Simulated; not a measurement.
# SiO2: Sn on a Si site, part 2 of 4

Aim: put Sn on a Si site into a supercell of SiO2, relax it, and see where its spin, its levels and any extra charge sit.

DFT PBE, scalar-relativistic, plane waves, PAW.

## (4) The neutral defect

The input, input.yaml:

```yaml
crystal:
  lattice:
    - [-4.982, 4.982, 6.963]
    - [4.982, -4.982, 6.963]
    - [4.982, 4.982, -6.963]
  atoms:
    - { symbol: Sn, position: [0.1563282362, 0.1560035021, 0.3125481729], spin: 0.2 }
    - { symbol: Si, position: [0.6396407804, 0.6396155873, 0.279447277] }
    - { symbol: Si, position: [0.6737050162, 0.1445165016, 0.8186067369] }
    - { symbol: Si, position: [0.1448269237, 0.6738027667, 0.8185936211] }
    - { symbol: Si, position: [0.0429920854, 0.2280619706, 0.0004082215] }
    - { symbol: Si, position: [0.5193236162, 0.7295985648, -0.0068610138] }
    - { symbol: Si, position: [0.5420253087, 0.2120152359, 0.5171957181] }
    - { symbol: Si, position: [0.0155417839, 0.7199955328, 0.4908921518] }
    - { symbol: Si, position: [0.6041724849, 0.1039283632, 0.2080944009] }
    - { symbol: Si, position: [0.1007460969, 0.6006312615, 0.2016618284] }
    - { symbol: Si, position: [0.0957703032, 0.0945213742, 0.6812738018] }
    - { symbol: Si, position: [0.5853633853, 0.5863839366, 0.681238873] }
    - { symbol: Si, position: [0.4737669918, 0.2632987584, -0.0068546166] }
    - { symbol: Si, position: [0.9572861864, 0.7719118674, 0.000367952] }
    - { symbol: Si, position: [0.9753421634, 0.3048352541, 0.5172326302] }
    - { symbol: Si, position: [0.4751840778, 0.7706211626, 0.4909242314] }
    - { symbol: O, position: [0.186071599, 0.2164747617, 0.1679036135], spin: 0.2 }
    - { symbol: O, position: [0.6385755698, 0.6963706096, 0.1508301614] }
    - { symbol: O, position: [0.6776521495, 0.2091501969, 0.6968982922] }
    - { symbol: O, position: [0.1319150937, 0.7301462101, 0.6848302302] }
    - { symbol: O, position: [0.0930023171, 0.4163123108, 0.0632065485] }
    - { symbol: O, position: [0.5972480812, 0.9188647049, 0.0718314247] }
    - { symbol: O, position: [0.5743012272, 0.3959040241, 0.5645268911] }
    - { symbol: O, position: [0.0587292193, 0.901082071, 0.5324819883] }
    - { symbol: O, position: [0.7855354897, 0.2402695863, 0.3379358803] }
    - { symbol: O, position: [0.2844337359, 0.7343869079, 0.3331239558] }
    - { symbol: O, position: [0.2902779395, 0.1961911915, 0.8035943559] }
    - { symbol: O, position: [0.7748593696, 0.7040357696, 0.809791196] }
    - { symbol: O, position: [0.1049767098, 0.3295139663, 0.4690196959], spin: 0.2 }
    - { symbol: O, position: [0.5866981931, 0.7650818213, 0.4124375133] }
    - { symbol: O, position: [0.6105973747, 0.2574687299, 0.9463388779] }
    - { symbol: O, position: [0.0958397117, 0.7944088583, 0.9610381067] }
    - { symbol: O, position: [0.4747501814, 0.1528380749, 0.0720218698] }
    - { symbol: O, position: [0.970049673, 0.6464100749, 0.0630902166] }
    - { symbol: O, position: [0.9901178898, 0.1683445102, 0.5646428498] }
    - { symbol: O, position: [0.4736596223, 0.6311244417, 0.5325328997] }
    - { symbol: O, position: [0.5529327158, 0.0975212845, 0.3381765734] }
    - { symbol: O, position: [0.0483734602, 0.5983260725, 0.333014137] }
    - { symbol: O, position: [0.0348519091, 0.1053759695, 0.809829842] }
    - { symbol: O, position: [0.5132194047, 0.6070068976, 0.8035904913] }
    - { symbol: O, position: [0.3641287172, 0.1387110447, 0.4686343164], spin: 0.2 }
    - { symbol: O, position: [0.8255578856, 0.6471546882, 0.4125288026] }
    - { symbol: O, position: [0.8651016126, 0.1662817615, 0.9610781066] }
    - { symbol: O, position: [0.335705997, 0.6887244306, 0.9464001658] }
    - { symbol: O, position: [0.5120903123, 0.4542196213, 0.1507134777] }
    - { symbol: O, position: [-0.0182250363, 0.9510100957, 0.167923428], spin: 0.2 }
    - { symbol: O, position: [0.0192511153, 0.4874052168, 0.6968172025] }
    - { symbol: O, position: [0.552808053, 0.9544276128, 0.6848575864] }
magnetization:
  spin_polarized: true
basis:
  ecutwfc: 420
  fft_grid_basis: typed
kpoints:
  mp_grid: { grid: [2, 2, 2] }
hamiltonian:
  xc: pbe
  pseudopotentials: { kind: paw }
scf:
  occupations: { method: gaussian, width: 0.05 }
output:
  forces: true
  stress: false
  eigenvalues: true
  bader: true
  write_density: true
  volumetric_format: npy
  populations: true
```

Started as:

```
$ dft run input.yaml --threads 4 --pin off --max-ram 10240MiB --backend cpu --events-out ev --progress --plain --runs-dir out
```

The program printed:

```text
Warning: RAYON_NUM_THREADS=4 ignored (pool sized by the plan → 4); use --threads N
[... 10 set-up lines as earlier in the session ...]
Crystal: 48 atoms, lattice volume = 691.296 Å³
Basis set: ecut = 420 eV, 13539 PW (Γ), exchange–correlation on 144×144×144 points (8 copies of the dense FFT grid, shifted against one another)
Bands: 182, of which v1, the nominal top of the filled ones, is band 133 counted from 1 (132 counted from 0)
[... 2 set-up lines as earlier in the session ...]
Magnetic group: BNS 1.1 (UNI 1), of the structure as read, at distance tolerance 8.8e-5 Å
k-points: 8
[... 7 set-up lines as earlier in the session ...]
Initial density: superposition of atomic densities (chi_scale 0.1, normalization cell, long waves kept (reshape's long-wave potential 0.34 eV rms))
Starting moments: Σ|m| = 1 μB on 5 of 48 sites
[... 2 set-up lines as earlier in the session ...]
SCF iter   1: F=—  HF=-33794.840786 eV  |F-HF|=—  |Δ(HF+E_count)|=         —  Δρ=6.06e-2 (↑5.77e-2 ↓6.06e-2)  dr2=8.92e1  dr2_m=1.42e-1  M=0.000 μB ∫|m|=0.147 μB  β_m=0.30  ethr=3.10e-3  ⟨swp⟩=6.0  Hψ=12897  notcnv=0  defer=154
preconditioner: auto → Resta (q_TF=auto, 2.327 Å⁻¹)  ε∞=2.6  [insulator: Δε(μ)=4.009 eV  Ē_g=18.053 eV  σ=0.050 eV  W_gap=1.00  n_scr=160 (ndim 8)  ℏωp=23.0 eV  f_vac=0.093  D(μ)=0.00/eV (n_scr^D=0)  ε∞_Penn≈2.6]
spin=Collinear: Resta preconditioning applied to the charge; magnetization (m = ρ↑ − ρ↓) channel mixes plain (no charge-response kernel on spin).
SCF iter   2: F=—  HF=-33773.178159 eV  |F-HF|=—  |Δ(HF+E_count)|=    2.17e1  Δρ=2.81e-2 (↑2.63e-2 ↓2.81e-2)  dr2=1.91e1  dr2_m=7.37e-2  M=0.000 μB ∫|m|=0.130 μB  β_m=0.30  ethr=3.10e-3  ⟨swp⟩=3.2  Hψ=6589  notcnv=0  defer=693
SCF iter   3: F=—  HF=-33769.005127 eV  |F-HF|=—  |Δ(HF+E_count)|=    4.17e0  Δρ=1.49e-2 (↑1.49e-2 ↓1.49e-2)  dr2=2.88e0  dr2_m=3.87e-2  M=0.000 μB ∫|m|=0.101 μB  β_m=0.30  ethr=3.10e-3  ⟨swp⟩=3.4  Hψ=4501  notcnv=0  defer=693
SCF iter   4: F=—  HF=-33768.853988 eV  |F-HF|=—  |Δ(HF+E_count)|=   1.51e-1  Δρ=2.66e-3 (↑2.66e-3 ↓2.37e-3)  dr2=8.04e-2  dr2_m=2.06e-2  M=0.000 μB ∫|m|=0.075 μB  β_m=0.30  ethr=1.08e-3  ⟨swp⟩=3.4  Hψ=5664  notcnv=0  defer=678
SCF iter   5: F=—  HF=-33768.881198 eV  |F-HF|=—  |Δ(HF+E_count)|=   2.72e-2  Δρ=2.00e-3 (↑2.00e-3 ↓1.69e-3)  dr2=3.65e-2  dr2_m=1.12e-2  M=0.000 μB ∫|m|=0.059 μB  β_m=0.30  ethr=3.02e-5  ⟨swp⟩=2.0  Hψ=4458  notcnv=0  defer=678
SCF iter   6: F=—  HF=-33768.912828 eV  |F-HF|=—  |Δ(HF+E_count)|=   3.16e-2  Δρ=1.11e-3 (↑1.11e-3 ↓1.04e-3)  dr2=4.06e-3  dr2_m=6.12e-3  M=0.000 μB ∫|m|=0.046 μB  β_m=0.30  ethr=1.37e-5  ⟨swp⟩=2.0  Hψ=4468  notcnv=0  defer=678
SCF iter   7: F=—  HF=-33768.916949 eV  |F-HF|=—  |Δ(HF+E_count)|=   4.12e-3  Δρ=8.29e-4 (↑6.76e-4 ↓8.29e-4)  dr2=6.75e-4  dr2_m=3.39e-3  M=0.000 μB ∫|m|=0.036 μB  β_m=0.30  ethr=1.53e-6  ⟨swp⟩=2.0  Hψ=4004  notcnv=0  defer=678
Mixer restart at iter 7: flushing history
spin-set hold released at iteration 7 (site moments contracting): the magnetisation degrees of freedom join the quasi-Newton model from the next iteration; the mixer history was flushed
SCF iter   8: F=—  HF=-33768.917823 eV  |F-HF|=—  |Δ(HF+E_count)|=   8.74e-4  Δρ=5.89e-4 (↑5.31e-4 ↓5.89e-4)  dr2=3.48e-4  dr2_m=1.89e-3  M=0.000 μB ∫|m|=0.029 μB  β_m=0.65  ethr=2.54e-7  ⟨swp⟩=1.5  Hψ=3293  notcnv=0  defer=678
SCF iter   9: F=—  HF=-33768.919138 eV  |F-HF|=—  |Δ(HF+E_count)|=   1.31e-3  Δρ=1.02e-4 (↑1.94e-5 ↓1.02e-4)  dr2=6.48e-5  dr2_m=1.67e-5  M=0.000 μB ∫|m|=0.005 μB  β_m=0.61  ethr=1.31e-7  ⟨swp⟩=2.5  Hψ=4386  notcnv=0  defer=678
SCF iter  10: F=—  HF=-33768.918520 eV  |F-HF|=—  |Δ(HF+E_count)|=   6.18e-4  Δρ=3.30e-5 (↑3.30e-5 ↓1.61e-5)  dr2=6.45e-6  dr2_m=2.97e-6  M=0.000 μB ∫|m|=0.002 μB  β_m=0.70  ethr=2.44e-8  ⟨swp⟩=2.0  Hψ=4775  notcnv=0  defer=678
SCF iter  11: F=—  HF=-33768.918527 eV  |F-HF|=—  |Δ(HF+E_count)|=   7.26e-6  Δρ=7.94e-6 (↑5.50e-6 ↓7.94e-6)  dr2=7.02e-7  dr2_m=1.77e-7  M=0.000 μB ∫|m|=0.001 μB  β_m=0.75  ethr=2.43e-9  ⟨swp⟩=2.4  Hψ=4309  notcnv=0  defer=678
SCF iter  12: F=—  HF=-33768.918528 eV  |F-HF|=—  |Δ(HF+E_count)|=   8.08e-7  Δρ=1.83e-6 (↑1.83e-6 ↓1.78e-6)  dr2=8.35e-8  dr2_m=2.08e-9  M=0.000 μB ∫|m|=0.000 μB  β_m=0.71  ethr=3.76e-11  ⟨swp⟩=14.6  Hψ=19537  notcnv=0
SCF iter  13: F=—  HF=-33768.918528 eV  |F-HF|=—  |Δ(HF+E_count)|=   1.26e-8  Δρ=8.31e-7 (↑7.99e-7 ↓8.31e-7)  dr2=1.49e-8  dr2_m=1.36e-9  M=0.000 μB ∫|m|=0.000 μB  β_m=0.77  ethr=3.14e-11  ⟨swp⟩=4.2  Hψ=8449  notcnv=0
SCF iter  14: F=-33768.918528 eV  HF=-33768.918528 eV  |F-HF|=4.37e-10  |Δ(HF+E_count)|=   8.59e-9  Δρ=3.92e-7 (↑3.74e-7 ↓3.92e-7)  dr2=3.42e-9  dr2_m=1.58e-10  M=0.000 μB ∫|m|=0.000 μB  ethr=5.61e-12  ⟨swp⟩=3.4  Hψ=7225  notcnv=0
SCF 1 converged in 14 iterations: F = -33768.918528 eV  dr2 = 3.42e-9
WARN: the starting moments were not kept: the SCF closed with an absolute magnetisation of 1.3e-5 μB, where they sum to 1 μB in size (5 sites). That is at most 0.1 of that sum. Measured as dr2_m measures the in/out step, that magnetisation stands 2.6e-11 eV from none, at or under the dr2_threshold of 1.0e-7 eV: it is no larger than a step whose dr2_m would equal this threshold. The system may hold no moment; this SCF shows only that its start led to no more than that. To try another start: raise the starting moments (crystal.atoms[].spin, magnetization.per_species, magnetization.initial_magnetization, or on a non-collinear deck that types none of these the spinor_matrix: blocks that start its atoms; where the total moment is fixed, keep their sum and leave initial_magnetization as it is; typed ones take the place of any that the run laid by itself, positive ones on a crystal's lanthanoids without a Hubbard term where scf.initial_density.shell_occupations: [] is typed) or, if the notice of its spin-set hold's release reads "site moments contracting" or "site moments show no strong build", lengthen the hold (scf.mixing.spin_hold: { on: { confirm: 4 } }). Each may lead to a state that holds a moment. A second SCF, from the converged charge density, with the starting moments and any scf.initial_density.shell_occupations laid on it anew, would have followed, and was not run: the deck does not ask for one (magnetization.retry_lost_moments is false, the default). To let it run, set magnetization.retry_lost_moments: true and run the deck again, where that key's refused combinations let it; where memory then withholds it, that run's warning says so.
SCF converged after 14 iterations
Magnetization: 0.0000 μB (133.0000 up, 133.0000 down)
Absolute magnetization: 0.0000 μB (∫|ρ↑−ρ↓|, with the PAW one-centre terms)
Spin contamination: 0.0000 ħ² per cell (⟨S²⟩ above its minimum at these occupations)
Per-site moments (μB) at R_I (Å): [(1.6582382685307917e-7, 0.7998396372865518), (4.771024879091294e-9, 0.6694731173447781), (4.9821235054549964e-9, 0.6705821531589369), (5.172303538405405e-9, 0.6705769926979659), (7.673007941278352e-8, 0.6686290332489853), (-4.4536673316499035e-10, 0.6698073678330854), (7.372508447075045e-8, 0.669506274860304), (3.444722444482081e-10, 0.6696900276480199), (4.313663896813539e-9, 0.6711824784337462), (1.958575128720788e-9, 0.6700642422228561), (2.7468246898942407e-9, 0.6680601164148331), (2.9722973531978585e-9, 0.6680734239042002), (-2.770177217765062e-10, 0.669802688531841), (7.692756506730551e-8, 0.6686130105186607), (7.364793738790718e-8, 0.6694990658291416), (3.3312442222589503e-10, 0.6696799533996183), (-1.4903820122155793e-6, 0.6706129146408448), (4.079302249420137e-9, 0.669479347406665), (7.163820741408585e-8, 0.6730179736583235), (-6.161941557255149e-9, 0.6711884725820799), (7.398745411229421e-8, 0.6698612431172156), (2.656123523996753e-9, 0.6709288012294691), (7.085330503934524e-8, 0.6680782791796935), (-3.084154838527809e-9, 0.6698211768020027), (7.44652259384751e-8, 0.6712113909127335), (-1.0003628804041782e-8, 0.6719248709402555), (-1.0728840209855943e-8, 0.6697320879704466), (7.269842613620573e-8, 0.6680734239042002), (-1.496920838933019e-6, 0.6716093356321557), (4.633267212931888e-9, 0.6696333858271174), (-2.6632476991631757e-9, 0.6705821531589369), (6.320592512147064e-8, 0.675064089583706), (2.0947381699064612e-9, 0.6709206073847125), (7.516556854219278e-8, 0.6698413103737022), (7.039477763489181e-8, 0.6680601164148331), (-3.255372163242682e-9, 0.6698054826225742), (7.474314956808903e-8, 0.671168608699375), (-9.590324595807724e-9, 0.6719278131701192), (7.160801120392334e-8, 0.6680685512564243), (-1.0949913182280361e-8, 0.6697307667544589), (-1.5012481862651533e-6, 0.6716241543594225), (4.422839336252622e-9, 0.6696488181995716), (6.234709545377524e-8, 0.6750758862721628), (-2.5347629716042546e-9, 0.6705769926979659), (4.07509655567009e-9, 0.6694731173447781), (-1.495919910197518e-6, 0.6706407471671282), (7.107503929327903e-8, 0.6730193756719411), (-5.925200465334826e-9, 0.6711920723508982)]
Free energy (F): -33768.918528 eV
Harris-Foulkes:  -33768.918528 eV  (|F-HF|=4.37e-10)
Internal energy: -33768.918528 eV  (E = F + TS)
E sigma→0 (E₀):  -33768.918528 eV
Fermi energy:    3.780011 eV
--- Per-component energies (eV) ---
  E_band       = -1491.211268
  E_kinetic    = 6562.085532
  E_local      = -18878.140729  (includes V_loc(G=0)·N_el)
  E_nonlocal   = 1866.240068
  E_hartree    = 7189.965249
  E_xc         = -3587.321320
  E_vxc        = -3832.544927  (∫ρ·V_xc dr)
  E_paw        = -16929.012413  (= ΣΔE_a)
  E_vpaw       = -1588.865771  (= ΣTr[D̂ρ^β])
  E_aug_tail   = 0.082446  (compensation charges beyond the density's cutoff)
  E_ewald      = -9992.817360
  E_smearing   = -0.000000  (= −TS)
  E_closure    = 0.000000  (closes the sum)
  Σ components = -33768.918528   (vs F -33768.918528, Δ=0.00e0)
--- Forces (eV/Å), atoms counted from 1 ---
  atom   1  Sn     0.00032005    -0.00101199    -0.00026028
  atom   2  Si    -0.00205445    -0.00185429     0.00028061
  atom   3  Si     0.00287809    -0.00001029     0.00086823
  atom   4  Si    -0.00087581     0.00304078    -0.00085395
  atom   5  Si     0.00061223     0.00111102     0.00092165
  atom   6  Si    -0.00793785    -0.00592638     0.00226779
  atom   7  Si    -0.00029291     0.00443677     0.00246909
  atom   8  Si     0.00257755     0.00302605     0.00156370
  atom   9  Si     0.00302048     0.00267372    -0.00048803
  atom  10  Si     0.00345311     0.00294672    -0.00050639
  atom  11  Si    -0.00048674    -0.00549235    -0.00009742
  atom  12  Si    -0.00657951     0.00058918    -0.00050778
  atom  13  Si    -0.00656299    -0.00808016    -0.00190606
  atom  14  Si     0.00139618     0.00042483     0.00120636
  atom  15  Si     0.00513902    -0.00068662    -0.00297541
  atom  16  Si     0.00297184     0.00282673    -0.00218004
  atom  17  O      0.00080948    -0.00332049    -0.00280776
  atom  18  O      0.00151796     0.00201300    -0.00127862
  atom  19  O     -0.00103047     0.00592783    -0.00061032
  atom  20  O     -0.00101230    -0.00163360     0.00134672
  atom  21  O     -0.00029347    -0.00130898     0.00105332
  atom  22  O      0.00221612    -0.00164869     0.00037458
  atom  23  O      0.00218526    -0.00032284    -0.00060806
  atom  24  O     -0.00253822    -0.00260226    -0.00319609
  atom  25  O     -0.00138812    -0.00220230     0.00038843
  atom  26  O      0.00006509    -0.00274221    -0.00062824
  atom  27  O      0.00071358     0.00345101     0.00108856
  atom  28  O      0.00177415     0.00229725     0.00192176
  atom  29  O      0.00268635    -0.00134730     0.00223280
  atom  30  O     -0.00198725     0.00041227     0.00194692
  atom  31  O     -0.00010573     0.00384303     0.00146315
  atom  32  O      0.00035955    -0.00155750    -0.00009142
  atom  33  O     -0.00158116     0.00226802    -0.00019040
  atom  34  O     -0.00146426    -0.00010209    -0.00103517
  atom  35  O     -0.00029209     0.00160800     0.00073046
  atom  36  O     -0.00230016    -0.00304361     0.00363315
  atom  37  O     -0.00238659    -0.00140395    -0.00073052
  atom  38  O     -0.00321407     0.00015201     0.00127454
  atom  39  O      0.00259439     0.00117335    -0.00187510
  atom  40  O      0.00368344     0.00069290    -0.00094819
  atom  41  O     -0.00158290     0.00349759    -0.00217732
  atom  42  O      0.00031345    -0.00208431    -0.00187797
  atom  43  O     -0.00155943     0.00024776    -0.00057427
  atom  44  O      0.00372247    -0.00020265    -0.00171784
  atom  45  O      0.00213272     0.00158831     0.00117532
  atom  46  O     -0.00373503     0.00086939     0.00244284
  atom  47  O      0.00591006    -0.00108279     0.00083063
  atom  48  O     -0.00178478    -0.00144306    -0.00135831
  max |Σ_I F_I| component: 6.82e-6 eV/Å
--- Band table (eV; the first three rows and the last of 16) ---
[... 4 lines left out ...]
--- Löwdin populations: 48 sites ---
  site symbol       q [e]    m [muB]
     0     Sn     12.1376     0.0000
     1     Si      2.1989    -0.0000
     2     Si      2.2033     0.0000
     3     Si      2.2033     0.0000
     4     Si      2.2277     0.0000
     5     Si      2.1991     0.0000
     6     Si      2.2276     0.0000
     7     Si      2.2004     0.0000
     8     Si      2.2022    -0.0000
     9     Si      2.2042    -0.0000
    10     Si      2.1994     0.0000
    11     Si      2.1994     0.0000
    12     Si      2.1991     0.0000
    13     Si      2.2277     0.0000
    14     Si      2.2276     0.0000
    15     Si      2.2004     0.0000
    16      O      6.7917    -0.0000
    17      O      6.7913    -0.0000
    18      O      6.7854     0.0000
    19      O      6.7896    -0.0000
    20      O      6.7878     0.0000
    21      O      6.7875    -0.0000
    22      O      6.7928     0.0000
    23      O      6.7902    -0.0000
    24      O      6.7897     0.0000
    25      O      6.7875    -0.0000
    26      O      6.7922    -0.0000
    27      O      6.7907     0.0000
    28      O      6.7970    -0.0000
    29      O      6.7915    -0.0000
    30      O      6.7902    -0.0000
    31      O      6.7906     0.0000
    32      O      6.7875    -0.0000
    33      O      6.7878     0.0000
    34      O      6.7928     0.0000
    35      O      6.7902    -0.0000
    36      O      6.7898     0.0000
    37      O      6.7875    -0.0000
    38      O      6.7907     0.0000
    39      O      6.7921    -0.0000
    40      O      6.7970    -0.0000
    41      O      6.7915    -0.0000
    42      O      6.7906     0.0000
    43      O      6.7902    -0.0000
    44      O      6.7913    -0.0000
    45      O      6.7917    -0.0000
    46      O      6.7854     0.0000
    47      O      6.7896    -0.0000
  spilling = 0.012973 (of n_electrons = 266.000000)
--- Bader charges: 48 sites ---
  site symbol  charge [e]  shift [e]    m [muB]
     0     Sn      2.4434     0.0186     0.0000
     1     Si      3.2960     0.0107     0.0000
     2     Si      3.2894     0.0108     0.0000
     3     Si      3.2895     0.0108     0.0000
     4     Si      3.2828     0.0107     0.0000
     5     Si      3.2952     0.0107     0.0000
     6     Si      3.2841     0.0109     0.0000
     7     Si      3.2944     0.0107     0.0000
     8     Si      3.2923     0.0108     0.0000
     9     Si      3.2920     0.0108     0.0000
    10     Si      3.2987     0.0100     0.0000
    11     Si      3.2987     0.0100     0.0000
    12     Si      3.2953     0.0107     0.0000
    13     Si      3.2828     0.0107     0.0000
    14     Si      3.2840     0.0109     0.0000
    15     Si      3.2944     0.0107     0.0000
    16      O     -1.4183     0.0018     0.0000
    17      O     -1.6474     0.0054     0.0000
    18      O     -1.6410     0.0055     0.0000
    19      O     -1.6482     0.0053     0.0000
    20      O     -1.6460     0.0054     0.0000
    21      O     -1.6444     0.0054     0.0000
    22      O     -1.6535     0.0049     0.0000
    23      O     -1.6468     0.0054     0.0000
    24      O     -1.6476     0.0054     0.0000
    25      O     -1.6449     0.0054     0.0000
    26      O     -1.6505     0.0053     0.0000
    27      O     -1.6487     0.0050     0.0000
    28      O     -1.4268     0.0018     0.0000
    29      O     -1.6480     0.0054     0.0000
    30      O     -1.6477     0.0053     0.0000
    31      O     -1.6467     0.0052     0.0000
    32      O     -1.6444     0.0054     0.0000
    33      O     -1.6460     0.0054     0.0000
    34      O     -1.6535     0.0049     0.0000
    35      O     -1.6468     0.0054     0.0000
    36      O     -1.6477     0.0054     0.0000
    37      O     -1.6449     0.0054     0.0000
    38      O     -1.6487     0.0050     0.0000
    39      O     -1.6505     0.0053     0.0000
    40      O     -1.4268     0.0018     0.0000
    41      O     -1.6480     0.0054     0.0000
    42      O     -1.6466     0.0052     0.0000
    43      O     -1.6477     0.0053     0.0000
    44      O     -1.6474     0.0054     0.0000
    45      O     -1.4182     0.0018     0.0000
    46      O     -1.6410     0.0055     0.0000
    47      O     -1.6482     0.0053     0.0000
  estimated error of the sums over rays = 5.2e-4 e
```

It took 2.3 min on 4 threads of Intel Xeon 6975P-C (Granite Rapids), shared host; peak memory 3.5 GiB.

Density of the defect cell less that of the perfect one in a lattice plane of the grid's cell (edges 9.91 and 9.91 Å, at 0.153 of the third edge), which holds Sn and Si and O.

Values in e/Å³, 12 rows by 12 columns:
```
-0.15 -0.76 -0.07 -0.02  0.00  0.02  0.03  0.19  0.13 -0.38 -2.15  0.17
-0.02  0.19 -0.05 -0.12  0.69  0.05 -0.04  0.02 -0.02 -0.49 -0.28 -0.02
 0.19  0.11 -0.04  1.93  0.50  0.00 -0.05 -0.01  0.30  0.21  0.01  0.02
-0.22 -0.11  0.09  0.15  0.02  0.01 -0.04 -0.61  1.47  0.22  0.00 -0.01
-1.07  0.13  0.01  0.01  0.07  0.36  0.01 -0.89  0.08  0.02 -0.01 -0.37
 0.58  0.00 -0.01  0.04  2.22  3.28  0.07  0.03  0.06  0.01 -0.01  0.16
-0.07 -0.19  0.25 -0.33 -4.69 -0.22 -0.04  0.42  0.14  0.00 -0.04 -0.03
-0.20  0.44 12.76  0.12 -0.43 -0.08 -1.15 -0.77  0.02 -0.36 -0.41 -0.06
-0.03  2.13  2.30  0.06  0.00 -0.04 -0.19 -0.06 -0.08 -0.88 -0.12 -0.01
-0.02 -0.85 -0.27  0.35  0.01  0.02  0.23 -0.03 -0.03 -0.03  0.00  0.00
-0.09 -0.99  0.95  0.08  0.02  0.74 -0.45 -0.17  0.00  0.00  0.02  0.09
 0.05  0.05  0.03  0.00  0.03  0.04 -0.33  0.01  0.03  0.01  0.70  1.89
```
Columns run along the first of these edges and rows up along the second, over one cell in 12 and 12 even steps from the bottom left corner. Atoms in the plane (fractional): Sn at (0.16, 0.31), Si at (0.67, 0.82), O at (0.47, 0.07), O at (0.36, 0.47), O at (0.87, 0.96).

(Part 2 of 4 ends here.)
